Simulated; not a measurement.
# MoS2: the equilibrium cell

The task: find the equilibrium cell of MoS2, and whether it has a gap.

Method: DFT HSE06, scalar-relativistic, plane waves, PAW, in the unnamed code.

**What was measured.**

“Pressure coefficients for direct optical transitions in MoS2, MoSe2, WS2, and WSe2 crystals and semiconductor to metal transitions”, 2016, pmc:4877596 quotes, for a bulk crystal of MoS2: lattice constant c 12.32 Å.

The runs below are set against these values where they give the same quantity.

## (1) The system as given

It takes space group P6_3/mmc (No. 194, hexagonal). Conventional cell: a = 3.192 Å, b = 3.192 Å, c = 13.378 Å, α = 90.00°, β = 90.00°, γ = 120.00°. Mo (site symmetry -6m2) has 6 S at 2.42 Å as nearest neighbours. S (site symmetry 3m) has 3 Mo at 2.42 Å as nearest neighbours.

Coordinates:

```
Mo S
1.0
     3.19224    0.00000    0.00000
    -1.59612    2.76456    0.00000
     0.00000    0.00000   13.37829
Mo S
2 4
Direct
  0.66667 0.33333 0.25000
  0.33333 0.66667 0.75000
  0.66667 0.33333 0.63308
  0.33333 0.66667 0.36692
  0.66667 0.33333 0.86692
  0.33333 0.66667 0.13308
```

The structure comes from the Materials Project (structure only).

## (2) Quick check of gap, pressure and forces

Input file input.yaml:

```yaml
crystal:
  lattice:
    - [3.19223791, 0.0, 0.0]
    - [-1.59611896, 2.76455913, 0.0]
    - [0.0, 0.0, 13.378294]
  atoms:
    - { symbol: Mo, position: [0.66666667, 0.33333333, 0.25] }
    - { symbol: Mo, position: [0.33333333, 0.66666667, 0.75] }
    - { symbol: S, position: [0.66666667, 0.33333333, 0.633082] }
    - { symbol: S, position: [0.33333333, 0.66666667, 0.366918] }
    - { symbol: S, position: [0.66666667, 0.33333333, 0.866918] }
    - { symbol: S, position: [0.33333333, 0.66666667, 0.133082] }
basis:
  ecutwfc: 420
kpoints:
  mp_grid: { grid: [6, 6, 2] }
hamiltonian:
  xc: hse06
scf:
  occupations: { method: gaussian, width: 0.1 }
output:
  forces: true
  stress: true
  eigenvalues: true
```

The run is started by

```sh
> dft run input.yaml --threads 8 --pin off --max-ram 20480MiB --backend cpu --events-out ev --progress --plain --runs-dir out
```

The log of the run:

```text
Warning: output.stress: scf.convergence.dr2_threshold = 1e-7 eV (the SCF's general default) is looser than the 6e-10 eV advised for a printed stress (1e-10 eV for each atom of the cell: 6). What an SCF threshold leaves in a stress goes as its square root, and in the free energy as the threshold itself, and one threshold admits the most on a small cell: of the crystals measured, under no hybrid functional and no lock of the moments, on runs that ended without the residual-converged pass, on stresses that held no estimate of that error, the worst erred by over 100 MPa in a component at 1e-7 eV an atom and by under 5 at 1e-10. Set scf.convergence.dr2_threshold to 6e-10 eV or tighter. The threshold is an SCF's pass mark: one that does not reach it within its budget of iterations ends unconverged, or closes short of it on a stop that the run arms, and scf.convergence.dr2_threshold's page says what that costs each kind of run
Warning: output.stress: scf.exx.energy_threshold = 1e-6 eV is looser than the 6e-8 eV advised for a stress under a hybrid functional (1e-8 eV for each atom of the cell: 6). Every SCF of the exchange loop can meet its threshold on dr2 while the loop round them stops early: no threshold on dr2 bounds what that leaves in the stress. Set scf.exx.energy_threshold to 6e-8 eV or tighter. The threshold is the loop's pass mark: a loop that does not reach it within its budget of cycles ends unconverged, and scf.exx.energy_threshold's page has the law
Warning: RAYON_NUM_THREADS=8 ignored (pool sized by the plan → 8); use --threads N
Engine: dft, x86_64-unknown-linux-gnu
Pseudopotentials: kind: paw
Pseudopotential: Mo, paw, valence charge 14, recommended cutoff 420 eV (normal), Mo.paw
Pseudopotential: S, paw, valence charge 6, recommended cutoff 420 eV (normal), S.paw
Functional definition: HSE06
  parameter a = 0.25
  parameter omega = 0.11/bohr
  exchange = pbe_x - a*pbe_x_sr(omega) + a*exact_x_sr(omega)
  correlation = pbe_c
Crystal: 6 atoms, lattice volume = 118.065 Å³
Basis set: ecut = 420 eV, 2325 PW (Γ), exchange–correlation on 48×48×180 points (8 copies of the dense FFT grid, shifted against one another)
Bands: 32, of which v1, the nominal top of the filled ones, is band 26 counted from 1 (25 counted from 0)
Symmetry: 24 space group operations
Space group: P63/mmc (ITA 194), of the structure as read, at distance tolerance 4.9e-5 Å
k-points: 14 of 72
Non-local potential: Mo, projectors of the file, l = 0: 3, l = 1: 2, l = 2: 2, l = 3: 1
Non-local potential: S, projectors of the file, l = 0: 2, l = 1: 2, l = 2: 2
PAW form: soft (Blöchl's): semilocal exchange-correlation on the pseudo side does not see the compensation charge
PAW frozen core: Mo, regenerated for the run's functional, and the local potential with it (the file was generated under x = pbe(κ = 0.804, μ = 0.2195149727645171), c = pbe(β = 0.06672455060314922))
PAW frozen core: S, regenerated for the run's functional, and the local potential with it (the file was generated under x = pbe(κ = 0.804, μ = 0.2195149727645171), c = pbe(β = 0.06672455060314922))
PAW one-centre angular grid: Mo, 590 points (default); XC on 64 Gauss nodes
PAW one-centre angular grid: S, 110 points (default); XC on 64 Gauss nodes
Initial density: superposition of atomic densities (neutral atoms: chi_scale 0, normalization atom), corrected by the library's trained network
Initial wavefunctions: pseudopotential atomic-orbital guess
Functional: x = pbe(κ = 0.804, μ = 0.2195149727645171), c = pbe(β = 0.06672455060314922), warm-up for x = pbe(κ = 0.804, μ = 0.2195149727645171) + 0.25 (exact − pbe) at short range (hse, ω = 0.20786987370883472 Å⁻¹), c = pbe(β = 0.06672455060314922); HSE06 as pw.x's `hse` composes it (authors' and Libxc's form: `xc: wpbeh`)
SCF iter   1: F=—  HF=-13525.607539 eV  |F-HF|=—  |Δ(HF+E_count)|=         —  Δρ=5.26e-3  dr2=1.16e-2  ethr=1.77e-3  ⟨swp⟩=5.6  Hψ=1861  notcnv=0
preconditioner: auto → none  [insulator: Δε(μ)=1.193 eV  Ē_g=7.634 eV  σ=0.100 eV  W_gap=1.00  n_scr=28 (ndim 8)  ℏωp=20.5 eV  f_vac=0.086  D(μ)=0.00/eV (n_scr^D=0)]
SCF iter   2: F=—  HF=-13525.620214 eV  |F-HF|=—  |Δ(HF+E_count)|=   1.27e-2  Δρ=3.52e-3  dr2=2.29e-2  ethr=2.22e-5  ⟨swp⟩=4.4  Hψ=1134  notcnv=0
SCF iter   3: F=—  HF=-13525.621310 eV  |F-HF|=—  |Δ(HF+E_count)|=   1.10e-3  Δρ=2.76e-3  dr2=1.54e-2  ethr=2.22e-5  ⟨swp⟩=4.1  Hψ=1048  notcnv=0
SCF iter   4: F=—  HF=-13525.621605 eV  |F-HF|=—  |Δ(HF+E_count)|=   2.95e-4  Δρ=1.14e-3  dr2=2.55e-3  ethr=2.22e-5  ⟨swp⟩=2.8  Hψ=837  notcnv=0
iter 5 solved again at ethr=2.24e-8 eV; its pass at ethr=4.91e-6 eV (dr2=1.16e-5 eV) is discarded
SCF iter   5: F=-13525.621966 eV  HF=-13525.621943 eV  |F-HF|=2.28e-5  |Δ(HF+E_count)|=   3.38e-4  Δρ=1.88e-4  dr2=1.26e-5  ethr=2.24e-8  ⟨swp⟩=4.0  Hψ=2037  notcnv=0
SCF 1 stopped early in 5 iterations: F = -13525.621966 eV  dr2 = 1.26e-5
Initial density: handed on by an earlier stage of this run
Initial wavefunctions: those handed on with the density
Functional: x = pbe(κ = 0.804, μ = 0.2195149727645171) + 0.25 (exact − pbe) at short range (hse, ω = 0.20786987370883472 Å⁻¹), c = pbe(β = 0.06672455060314922); HSE06 as pw.x's `hse` composes it (authors' and Libxc's form: `xc: wpbeh`)
Exchange kernel: α = 0.2500, screened, ω = 0.2079 Å⁻¹, Wigner–Seitz truncation, v(0) = 1044.5516 eV·Å³, q-mesh 6×6×2, nearest image of the exchange supercell L = 19.15 Å, pair-density grid 15×15×60, without the augmentation charges, whose exchange is taken in its separable form by FFT convolution over the k-point mesh (sized by the pseudopotential files, 20×20×90 at the most), smooth part of the exact exchange by density-matrix convolution
Frozen-core exchange: fock
SCF iter   1: F=—  HF=-13531.642882 eV  |F-HF|=—  |Δ(HF+E_count)|=         —  Δρ=1.10e-2  dr2=2.90e-1  ethr=2.42e-7  ⟨swp⟩=7.5  Hψ=2448  notcnv=0
preconditioner: auto → none  [insulator: Δε(μ)=1.753 eV  Ē_g=9.095 eV  σ=0.100 eV  W_gap=1.00  n_scr=28 (ndim 8)  ℏωp=20.5 eV  f_vac=0.086  D(μ)=0.00/eV (n_scr^D=0)]
SCF iter   2: F=—  HF=-13531.702247 eV  |F-HF|=—  |Δ(HF+E_count)|=   5.94e-2  Δρ=1.36e-2  dr2=7.29e-1  ethr=2.42e-7  ⟨swp⟩=6.9  Hψ=2151  notcnv=0  recentre
SCF iter   3: F=—  HF=-13531.587968 eV  |F-HF|=—  |Δ(HF+E_count)|=   1.14e-1  Δρ=3.48e-3  dr2=2.04e-2  ethr=2.42e-7  ⟨swp⟩=6.8  Hψ=2036  notcnv=0
SCF iter   4: F=—  HF=-13531.600485 eV  |F-HF|=—  |Δ(HF+E_count)|=   1.25e-2  Δρ=1.87e-3  dr2=5.80e-3  ethr=2.42e-7  ⟨swp⟩=5.1  Hψ=1572  notcnv=0
SCF iter   5: F=—  HF=-13531.599269 eV  |F-HF|=—  |Δ(HF+E_count)|=   1.22e-3  Δρ=5.10e-4  dr2=2.40e-4  ethr=2.42e-7  ⟨swp⟩=4.9  Hψ=1394  notcnv=0
SCF iter   6: F=—  HF=-13531.600066 eV  |F-HF|=—  |Δ(HF+E_count)|=   7.97e-4  Δρ=3.18e-4  dr2=2.85e-4  ethr=2.30e-7  ⟨swp⟩=3.9  Hψ=1173  notcnv=0
SCF iter   7: F=-13531.600014 eV  HF=-13531.600014 eV  |F-HF|=5.19e-8  |Δ(HF+E_count)|=   5.20e-5  Δρ=2.82e-5  dr2=3.11e-6  ethr=2.30e-7  ⟨swp⟩=3.9  Hψ=991  notcnv=0
SCF 2 stopped early in 7 iterations: F = -13531.600014 eV  dr2 = 3.11e-6
  Residual-converged pass: ⟨swp⟩=4.8  Hψ=1504  notcnv=0  max |occ|·‖R‖ = 6.6e-6 eV (tolerance 6.7e-6 eV)  dr2=3.12e-6  dr2_onsite=4.78e-8  max |Δocc| = 2.0e-38
hybrid outer 1: dexx = +2.104e-2 eV, tail = 2.99e-5 eV
Exchange kernel: α = 0.2500, screened, ω = 0.2079 Å⁻¹, Wigner–Seitz truncation, v(0) = 1044.5516 eV·Å³, q-mesh 6×6×2, nearest image of the exchange supercell L = 19.15 Å, pair-density grid 15×15×60, without the augmentation charges, whose exchange is taken in its separable form by FFT convolution over the k-point mesh (sized by the pseudopotential files, 20×20×90 at the most), smooth part of the exact exchange by density-matrix convolution
Frozen-core exchange: fock
SCF iter   1: F=—  HF=-13531.599950 eV  |F-HF|=—  |Δ(HF+E_count)|=         —  Δρ=4.84e-5  dr2=1.23e-6  ethr=2.88e-7  ⟨swp⟩=3.9  Hψ=1144  notcnv=0
preconditioner: auto → none  [insulator: Δε(μ)=1.694 eV  Ē_g=8.985 eV  σ=0.100 eV  W_gap=1.00  n_scr=28 (ndim 8)  ℏωp=20.5 eV  f_vac=0.087  D(μ)=0.00/eV (n_scr^D=0)]
SCF iter   2: F=—  HF=-13531.599950 eV  |F-HF|=—  |Δ(HF+E_count)|=   1.07e-7  Δρ=1.66e-5  dr2=2.44e-7  ethr=1.86e-9  ⟨swp⟩=3.6  Hψ=1047  notcnv=0
SCF iter   3: F=—  HF=-13531.599952 eV  |F-HF|=—  |Δ(HF+E_count)|=   1.77e-6  Δρ=8.51e-6  dr2=9.55e-8  ethr=1.22e-10  ⟨swp⟩=4.9  Hψ=1372  notcnv=0
SCF iter   4: F=—  HF=-13531.599952 eV  |F-HF|=—  |Δ(HF+E_count)|=   2.03e-8  Δρ=9.56e-7  dr2=3.07e-8  ethr=1.22e-10  ⟨swp⟩=3.0  Hψ=915  notcnv=0
SCF iter   5: F=—  HF=-13531.599952 eV  |F-HF|=—  |Δ(HF+E_count)|=   1.59e-7  Δρ=3.13e-6  dr2=1.23e-8  ethr=1.48e-12 (applied; sched 1.32e-12)  ⟨swp⟩=5.6  Hψ=1571  notcnv=0
SCF iter   6: F=—  HF=-13531.599952 eV  |F-HF|=—  |Δ(HF+E_count)|=   2.51e-9  Δρ=1.66e-7  dr2=3.79e-9  ethr=1.32e-12  ⟨swp⟩=4.0  Hψ=1229  notcnv=0
SCF iter   7: F=-13531.599952 eV  HF=-13531.599952 eV  |F-HF|=6.78e-10  |Δ(HF+E_count)|=   1.61e-8  Δρ=1.03e-6  dr2=1.39e-9  ethr=1.20e-12 (applied; sched 1.00e-12)  ⟨swp⟩=4.8  Hψ=1255  notcnv=0
SCF 3 converged in 7 iterations: F = -13531.599952 eV  dr2 = 1.39e-9
  Residual-converged pass: ⟨swp⟩=2.1  Hψ=708  notcnv=0  max |occ|·‖R‖ = 7.6e-7 eV (tolerance 7.7e-7 eV)  dr2=1.39e-9  dr2_onsite=4.38e-11  max |Δocc| = 6.5e-41
hybrid outer 2: dexx = +3.013e-6 eV, tail = 1.84e-8 eV, Δε = 1.39e-3 eV (about 3.28e-5 eV left of the loop's levels), ΔF = 1.05e-3 eV/Å (tail 2.95e-4)
hybrid SCF converged: 2 outer / 14 inner (+5 warm-up), last move |dexx| = 3.01e-6 eV, tail = 1.84e-8 eV
Stability not checked: this state was not tested for a lower state beside it, because the functional holds exact exchange (a hybrid, or Hartree-Fock), whose exchange loop this test does not read (fock_operator; see scf.lower_state_search)
Free energy (F): -13531.599953 eV
Frozen-core exchange: fock
Harris-Foulkes:  -13531.599953 eV  (|F-HF|=6.78e-10)
Internal energy: -13531.599953 eV  (E = F + TS)
E sigma→0 (E₀):  -13531.599953 eV
Fermi energy:    9.602262 eV
--- Per-component energies (eV) ---
  E_band       = -479.255672
  E_kinetic    = 1304.298726
  E_local      = -4660.989957  (includes V_loc(G=0)·N_el)
  E_nonlocal   = 393.718666
  E_hartree    = 1838.788786
  E_xc         = -605.994505
  E_vxc        = -644.977799  (∫ρ·V_xc dr)
  E_exx        = -128.498804  (= α·E_x^exact, valence–valence)
  E_paw        = -8827.549606  (= ΣΔE_a)
  E_vpaw       = -291.887043  (= ΣTr[D̂ρ^β])
  E_aug_tail   = 0.000086  (compensation charges beyond the density's cutoff)
  E_ewald      = -2844.121462
  E_core_change = -1.251883  (= ΣΔE_core)
  E_smearing   = -0.000000  (= −TS)
  E_closure    = 0.000000  (closes the sum)
  Σ components = -13531.599953   (vs F -13531.599953, Δ=1.82e-12)
--- Forces (eV/Å), atoms counted from 1 ---
  atom   1  Mo     0.00000000     0.00000000     0.00000000
  atom   2  Mo     0.00000000    -0.00000000    -0.00000000
  atom   3  S      0.00000000     0.00000000     0.61012808
  atom   4  S      0.00000000    -0.00000000    -0.61012808
  atom   5  S      0.00000000     0.00000000    -0.61012808
  atom   6  S     -0.00000000    -0.00000000     0.61012808
  max |Σ_I F_I| component: 2.20e-17 eV/Å
--- Stress (GPa, compression-positive) ---
       -5.061015      -0.000000      -0.000000
       -0.000000      -5.061015       0.000000
       -0.000000       0.000000      -4.802045
  P = ⅓ Tr σ = -4.9747 GPa (-49.747 kbar)
--- Band table (eV; the first three rows and the last of 14) ---
  k-point 0: bands = ["-56.5482", "-56.5482", "-29.2666", "-29.2666", "-29.0302", "-29.0302", "-29.0302", "-29.0302", "-7.3526", "-7.2524", "-5.9533", "-5.7799", "1.7387", "2.2831", "5.3336", "5.3336", "5.3382", "5.3382", "5.6163", "6.6441", "6.6441", "6.6594", "6.6594", "7.0292", "7.9687", "8.7615", "11.8121", "11.8121", "11.8229", "11.8229", "12.0197", "12.0197"]
  k-point 1: bands = ["-56.5482", "-56.5482", "-29.2666", "-29.2666", "-29.0302", "-29.0302", "-29.0302", "-29.0302", "-7.3052", "-7.3052", "-5.8644", "-5.8644", "1.9873", "1.9873", "5.3359", "5.3359", "5.3359", "5.3359", "6.2227", "6.2227", "6.6518", "6.6518", "6.6518", "6.6518", "8.4894", "8.4894", "11.8163", "11.8163", "11.8163", "11.8163", "12.0529", "12.0529"]
  k-point 2: bands = ["-56.5374", "-56.5374", "-29.2450", "-29.2450", "-29.1421", "-29.1421", "-29.0558", "-29.0558", "-6.9210", "-6.8239", "-5.7687", "-5.6166", "2.2122", "2.7364", "4.4880", "4.5154", "4.7782", "5.2900", "5.7795", "5.7918", "6.0296", "6.0501", "6.7819", "7.3790", "7.8145", "8.1475", "11.1229", "11.5630", "11.5799", "11.5827", "11.6635", "11.7852"]
  k-point 13: bands = ["-56.4993", "-56.4993", "-29.3499", "-29.3499", "-29.3182", "-29.3182", "-29.1686", "-29.1686", "-4.9751", "-4.9751", "-4.8941", "-4.8941", "2.3254", "2.3254", "3.1402", "3.1402", "3.8135", "3.8135", "4.2219", "4.2219", "5.1063", "5.1063", "5.8083", "5.8083", "8.3423", "8.3423", "10.4553", "10.4553", "12.1727", "12.1727", "12.6304", "12.6304"]
```

Run time: 8.2 s. Hardware: 8 threads of Intel Xeon 6975P-C (Granite Rapids), shared host; peak memory 2.1 GiB.

From the probe: pressure -5.0 GPa, largest force 0.61 eV/Å, gap on this mesh 1.69 eV. Stress or forces are large, so a loose relaxation on a coarse mesh comes first.

(Continued in part 2 of 3.)
